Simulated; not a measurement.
# NaGeH (singlet): wave-function methods side by side at distance Ge1–Na2 = 4.019 Å, 6-31G

How much of the correlation energy of NaGeH (singlet) does each wave-function method recover here?

Program: an electronic-structure code, Gaussian basis. Level of theory: 6-31G, core rule «outside noble gas», up to 19 orbitals frozen. These are calculated values, not measurements.

The runs, in order: UHF; CCSD(T) on RHF; CCSD(T) on UHF; BCCD(T) on RHF; CISD; CCSDT(Q) on RHF; CCSDT(Q) on UHF; CCSDTQ on RHF; CASSCF and MRCISD+Q, 2 electrons in 2 orbitals; CASSCF and NEVPT2, 2 electrons in 2 orbitals; Full CI.

38 further runs of the same task are left out: 23 for a known fault of the program, 14 that didn't finish, 1 set aside as unsound or not needed. Runs told in other sessions of the task aren't counted.

## 1. What is computed

The geometry derives from a PBE0/def2-TZVP stationary point (not a proven minimum). One bond is set to the value named and the two fragments are kept rigid. No spin-orbit coupling is included. The filled d shell of Ge may be among the frozen orbitals whatever the setting's name suggests.

3 atoms, charge 0, spin multiplicity 1.

Atoms are counted from 1 here; the program's logs count them from 0.

Bond lengths: Ge1–H3 1.609 Å.

In the tables R marks a restricted determinant and U an unrestricted one; 'pair' is the active space of 2 electrons in 2 orbitals; energies count from the table's Hartree-Fock row.

## 2. UHF

The input, in.yaml:

```yaml
crystal:
  periodic: [false, false, false]
  atoms:
    - {symbol: Ge, position_ang: [0.000000, -0.555120, 1.370899]}
    - {symbol: Na, position_ang: [0.000000, -0.496027, -2.647667]}
    - {symbol: H, position_ang: [0.000000, 1.051147, 1.276769]}
basis:
  gaussian: {orbitals: 6-31G}
magnetization: {spin_polarized: true, initial_magnetization: 0}
hamiltonian: {xc: hf}
output: {orbitals: {seedname: orbitals}}
```

Command:

```console
> dft run in.yaml --threads 1 --pin off --events-out ev --progress --plain --max-ram 2393MiB
```

The log of the run:

```text
Functional definition: HF
  name "HF"
  cite "Fock, Z. Phys. 61, 126 (1930) doi:10.1007/BF01340294"
  parent pbe
  exchange = exact_x
  correlation = 0
414 factors; integrals over basis functions are off by at most 4.2e-4 eV
mean field evaluation 1: about -60881.8906 eV, gradient 2.9e0 eV
mean field evaluation 2: about -60881.9050 eV, gradient 2.9e0 eV
mean field evaluation 4: about -60882.0294 eV, gradient 1.9e-1 eV
mean field evaluation 8: about -60882.0308 eV, gradient 6.5e-6 eV
mean field evaluation 16: about -60882.5850 eV, gradient 9.9e-1 eV
mean field evaluation 32: about -60882.6370 eV, gradient 7.2e-2 eV
mean field evaluation 64: about -60882.6364 eV, gradient 6.5e-3 eV
mean field evaluation 96: about -60882.6351 eV, gradient 1.7e-2 eV
mean field evaluation 128: about -60882.6367 eV, gradient 5.6e-3 eV
mean field evaluation 160: about -60882.6199 eV, gradient 3.2e-1 eV
mean field evaluation 192: about -60880.2317 eV, gradient 6.2e0 eV
mean field evaluation 224: about -60880.1037 eV, gradient 7.6e0 eV
mean field evaluation 256: about -60882.6370 eV, gradient 1.5e-2 eV
mean field evaluation 288: about -60880.9995 eV, gradient 1.7e0 eV
mean field evaluation 320: about -60882.5027 eV, gradient 1.0e0 eV
mean field evaluation 352: about -60882.0308 eV, gradient 1.6e-6 eV
mean field evaluation 384: about -60868.4075 eV, gradient 1.1e1 eV
mean field -60882.63790277 eV, -2237.3956751927 hartree, gradient 5.3e-6 eV, S^2 0.915028; 9 other end points of the search recorded, 0 dependent functions left out
reference -60882.63790277 eV, -2237.3956751927 hartree; 22, 22 occupied and 22, 22 virtual orbitals, 414 factors
Total energy: -60882.63790277 eV, -2237.3956751927 hartree
```

Wall time 2.5 s (1 thread of INTEL XEON PLATINUM 8581C at 2.10GHz, shared host).

From the report: ⟨S²⟩ of the determinant 0.915 (pure singlet: 0.00). The determinant of HF (⟨S²⟩ 0.92) is far from a pure spin state, so its energy mixes those of several spin states; that is harmless only where they are near-degenerate.

The unrestricted solution breaks the spin symmetry, so the restricted determinant is unstable here.

## 3. CCSD(T) on RHF

Changes to in.yaml since step 2:

```diff
@@ -8,4 +8,3 @@
   gaussian: {orbitals: 6-31G}
-magnetization: {spin_polarized: true, initial_magnetization: 0}
-hamiltonian: {xc: hf}
-output: {orbitals: {seedname: orbitals}}
+magnetization: {spin_polarized: false}
+correlation: {method: ccsd_t, electrons: outside_noble_gas}
```

Same command.

The log of the run (excerpt; [...] marks lines left out):

```text
Functional definition: HF
  name "HF"
  cite "Fock, Z. Phys. 61, 126 (1930) doi:10.1007/BF01340294"
  parent pbe
[...]
414 factors; integrals over basis functions are off by at most 4.2e-4 eV
[...]
mean field -60882.03077515 eV, -2237.3733636642 hartree, gradient 2.8e-6 eV, S^2 0.000000; 7 other end points of the search recorded, 0 dependent functions left out; unrestricted orbitals would lower it
[...]
determinant -60882.03077515 eV, -2237.3733636642 hartree, with singles and doubles -60884.12858119 eV, -2237.4504566140 hartree
determinant -60880.34590397 eV, -2237.3114457905 hartree, with singles and doubles -60882.09493297 eV, -2237.3757214207 hartree
19 core orbitals not correlated: weight in the atoms' cores, before any rotation towards them, 0.999 or more for the frozen orbitals, at most 0.000 for the correlated occupied ones
reference -60882.03077515 eV, -2237.3733636642 hartree; 3, 3 occupied and 22, 22 virtual orbitals, 414 factors
second order -1.39351689 eV of doubles, -0.00000000 eV of singles
cycle   1  -2.09223467 eV  change   -7.5e-2 eV  update   3.4e-2
[...]
cycle  12  -2.10589471 eV  change    1.1e-6 eV  update   4.6e-6
perturbative correction -0.05186597 eV, -0.0019060391 hartree
Total energy: -60884.18853583 eV, -2237.4526599066 hartree
```

It took 1.8 s on 1 thread of INTEL XEON PLATINUM 8581C at 2.10GHz, shared host.

From the report: correlation -2.1578 eV; T1 0.062; largest double amplitude 0.29.

## 4. CCSD(T) on UHF

Changes to in.yaml since step 3:

```diff
@@ -8,3 +8,3 @@
   gaussian: {orbitals: 6-31G}
-magnetization: {spin_polarized: false}
+magnetization: {spin_polarized: true, initial_magnetization: 0}
 correlation: {method: ccsd_t, electrons: outside_noble_gas}
```

Launched as before.

The log of the run (excerpt; [...] marks lines left out):

```text
Functional definition: HF
  name "HF"
  cite "Fock, Z. Phys. 61, 126 (1930) doi:10.1007/BF01340294"
  parent pbe
[...]
414 factors; integrals over basis functions are off by at most 4.2e-4 eV
[...]
mean field -60882.63790277 eV, -2237.3956751927 hartree, gradient 1.2e-8 eV, S^2 0.915044; 38 other end points of the search recorded, 0 dependent functions left out
determinant -60882.63790277 eV, -2237.3956751927 hartree, with singles and doubles -60884.02958296 eV, -2237.4468184963 hartree
determinant -60882.63637825 eV, -2237.3956191675 hartree, with singles and doubles -60884.03756910 eV, -2237.4471119817 hartree
determinant -60882.63489414 eV, -2237.3955646274 hartree, with singles and doubles -60883.98557467 eV, -2237.4452012214 hartree
determinant -60882.23103783 eV, -2237.3807231819 hartree, with singles and doubles -60884.08215414 eV, -2237.4487504514 hartree
[...]
determinant -60879.16315173 eV, -2237.2679804472 hartree, with singles and doubles -60880.31881950 eV, -2237.3104504543 hartree
determinant -60882.23103783 eV, -2237.3807231819 hartree, with no singles and doubles
determinant -60882.03077515 eV, -2237.3733636642 hartree, with singles and doubles -60884.13807206 eV, -2237.4508053971 hartree
determinant -60880.34590397 eV, -2237.3114457905 hartree, with singles and doubles -60882.12231896 eV, -2237.3767278372 hartree
[...]
19 core orbitals not correlated: weight in the atoms' cores, before any rotation towards them, 0.999 or more for the frozen orbitals, at most 0.000 for the correlated occupied ones
reference -60882.63637825 eV, -2237.3956191675 hartree; 3, 3 occupied and 22, 22 virtual orbitals, 414 factors
second order -0.92686041 eV of doubles, -0.00000000 eV of singles
cycle   1  -1.49026304 eV  change    1.2e-7 eV  update   3.8e-6
perturbative correction -0.04620337 eV, -0.0016979424 hartree
Total energy: -60884.17284465 eV, -2237.4520832663 hartree
```

Wall time 20 s (1 thread of INTEL XEON PLATINUM 8581C at 2.10GHz, shared host).

From the report: ⟨S²⟩ of the determinant 0.860 (pure singlet: 0.00); correlation -1.5365 eV; T1 0.110; largest double amplitude 0.31. The determinant of CCSD(T) (⟨S²⟩ 0.86) is far from a pure spin state, so its energy mixes those of several spin states; high orders of coupled cluster remove much of that, low ones don't.

## 5. BCCD(T) on RHF

Changes to in.yaml since step 4:

```diff
@@ -8,3 +8,3 @@
   gaussian: {orbitals: 6-31G}
-magnetization: {spin_polarized: true, initial_magnetization: 0}
-correlation: {method: ccsd_t, electrons: outside_noble_gas}
+magnetization: {spin_polarized: false}
+correlation: {method: bccd_t, electrons: outside_noble_gas}
```

Launched as before.

The log of the run (excerpt; [...] marks lines left out):

```text
Functional definition: HF
  name "HF"
  cite "Fock, Z. Phys. 61, 126 (1930) doi:10.1007/BF01340294"
  parent pbe
[...]
414 factors; integrals over basis functions are off by at most 4.2e-4 eV
[...]
mean field -60882.03077515 eV, -2237.3733636642 hartree, gradient 2.8e-6 eV, S^2 0.000000; 7 other end points of the search recorded, 0 dependent functions left out; unrestricted orbitals would lower it
[...]
determinant -60882.03077515 eV, -2237.3733636642 hartree, with singles and doubles -60884.12858119 eV, -2237.4504566140 hartree
determinant -60880.34590397 eV, -2237.3114457905 hartree, with singles and doubles -60882.09493297 eV, -2237.3757214207 hartree
19 core orbitals not correlated: weight in the atoms' cores, before any rotation towards them, 0.999 or more for the frozen orbitals, at most 0.000 for the correlated occupied ones
reference -60882.03077515 eV, -2237.3733636642 hartree; 3, 3 occupied and 22, 22 virtual orbitals, 414 factors
second order -1.39351689 eV of doubles, -0.00000000 eV of singles
cycle   1  -2.11392204 eV  change   -9.7e-2 eV  update   6.4e-2
[...]
cycle  12  -2.10554093 eV  change   -2.1e-6 eV  update   4.4e-6
perturbative correction -0.04685369 eV, -0.0017218412 hartree
Total energy: -60884.18316977 eV, -2237.4524627075 hartree
```

It took 2 s on 1 thread of INTEL XEON PLATINUM 8581C at 2.10GHz, shared host.

From the report: correlation -2.1524 eV; largest double amplitude 0.31.

## 6. CISD

Changes to in.yaml since step 5:

```diff
@@ -8,3 +8,2 @@
   gaussian: {orbitals: 6-31G}
-magnetization: {spin_polarized: false}
-correlation: {method: bccd_t, electrons: outside_noble_gas}
+correlation: {active_space: {ras: {orbitals: [3, 0, 22], electrons: 6, max_holes: 2, max_particles: 2}, fixed_orbitals: true}}
```

Same command.

The log of the run:

```text
Functional definition: HF
  name "HF"
  cite "Fock, Z. Phys. 61, 126 (1930) doi:10.1007/BF01340294"
  parent pbe
  exchange = exact_x
  correlation = 0
414 factors; integrals over basis functions are off by at most 4.2e-4 eV
mean field evaluation 1: about -60881.8906 eV, gradient 4.1e0 eV
mean field evaluation 2: about -60881.9050 eV, gradient 4.1e0 eV
mean field evaluation 4: about -60882.0294 eV, gradient 2.7e-1 eV
mean field evaluation 8: about -60882.0308 eV, gradient 2.6e-6 eV
mean field evaluation 16: about -60868.6861 eV, gradient 1.5e1 eV
mean field evaluation 32: about -60866.7006 eV, gradient 1.7e1 eV
mean field evaluation 64: about -60881.8052 eV, gradient 2.6e0 eV
mean field evaluation 96: about -60880.3416 eV, gradient 6.8e-2 eV
mean field -60882.03077515 eV, -2237.3733636642 hartree, gradient 2.8e-6 eV, S^2 0.000000; 7 other end points of the search recorded, 0 dependent functions left out
reference -60882.03077515 eV, -2237.3733636642 hartree; 22, 22 occupied and 22, 22 virtual orbitals, 414 factors
state -60883.95602368 eV, -2237.4441152424 hartree
Total energy: -60883.95602368 eV, -2237.4441152424 hartree
```

Run time: 1.4 s. Hardware: 1 thread of INTEL XEON PLATINUM 8581C at 2.10GHz, shared host.

From the report: 3,535 determinants.

## 7. CCSDT(Q) on RHF

Changes to in.yaml since step 6:

```diff
@@ -8,2 +8,3 @@
   gaussian: {orbitals: 6-31G}
-correlation: {active_space: {ras: {orbitals: [3, 0, 22], electrons: 6, max_holes: 2, max_particles: 2}, fixed_orbitals: true}}
+magnetization: {spin_polarized: false}
+correlation: {method: ccsdt_q, electrons: outside_noble_gas}
```

The command is unchanged.

The log of the run (excerpt; [...] marks lines left out):

```text
Functional definition: HF
  name "HF"
  cite "Fock, Z. Phys. 61, 126 (1930) doi:10.1007/BF01340294"
  parent pbe
[...]
722 factors; integrals over basis functions are off by at most 2.0e-7 eV
[...]
mean field -60882.03088206 eV, -2237.3733675929 hartree, gradient 3.0e-6 eV, S^2 0.000000; 7 other end points of the search recorded, 0 dependent functions left out; unrestricted orbitals would lower it
determinant -60882.03088206 eV, -2237.3733675929 hartree, with singles and doubles -60884.12878818 eV, -2237.4504642209 hartree
determinant -60880.34600996 eV, -2237.3114496854 hartree, with singles and doubles -60882.09511785 eV, -2237.3757282149 hartree
19 core orbitals not correlated: weight in the atoms' cores, before any rotation towards them, 0.999 or more for the frozen orbitals, at most 0.000 for the correlated occupied ones
reference -60882.03088206 eV, -2237.3733675929 hartree; 3, 3 occupied and 22, 22 virtual orbitals, 722 factors
second order -1.39363944 eV of doubles, -0.00000000 eV of singles
cycle   1  -1.74418383 eV  change   -3.5e-1 eV  update   1.1e-1
[...]
cycle  19  -2.16084196 eV  change   -2.3e-7 eV  update   5.8e-7
perturbative correction -0.00632885 eV, -0.0002325808 hartree
Total energy: -60884.19805287 eV, -2237.4530096511 hartree
```

It took 2.4 s on 1 thread of INTEL XEON PLATINUM 8581C at 2.10GHz, shared host.

From the report: correlation -2.1672 eV; T1 0.065; largest double amplitude 0.31.

[end of part 1 of 2]

Hardware for the timed runs behind this: one thread of Intel Xeon Platinum 8581C. The machines were shared with other jobs. The program was a development build.
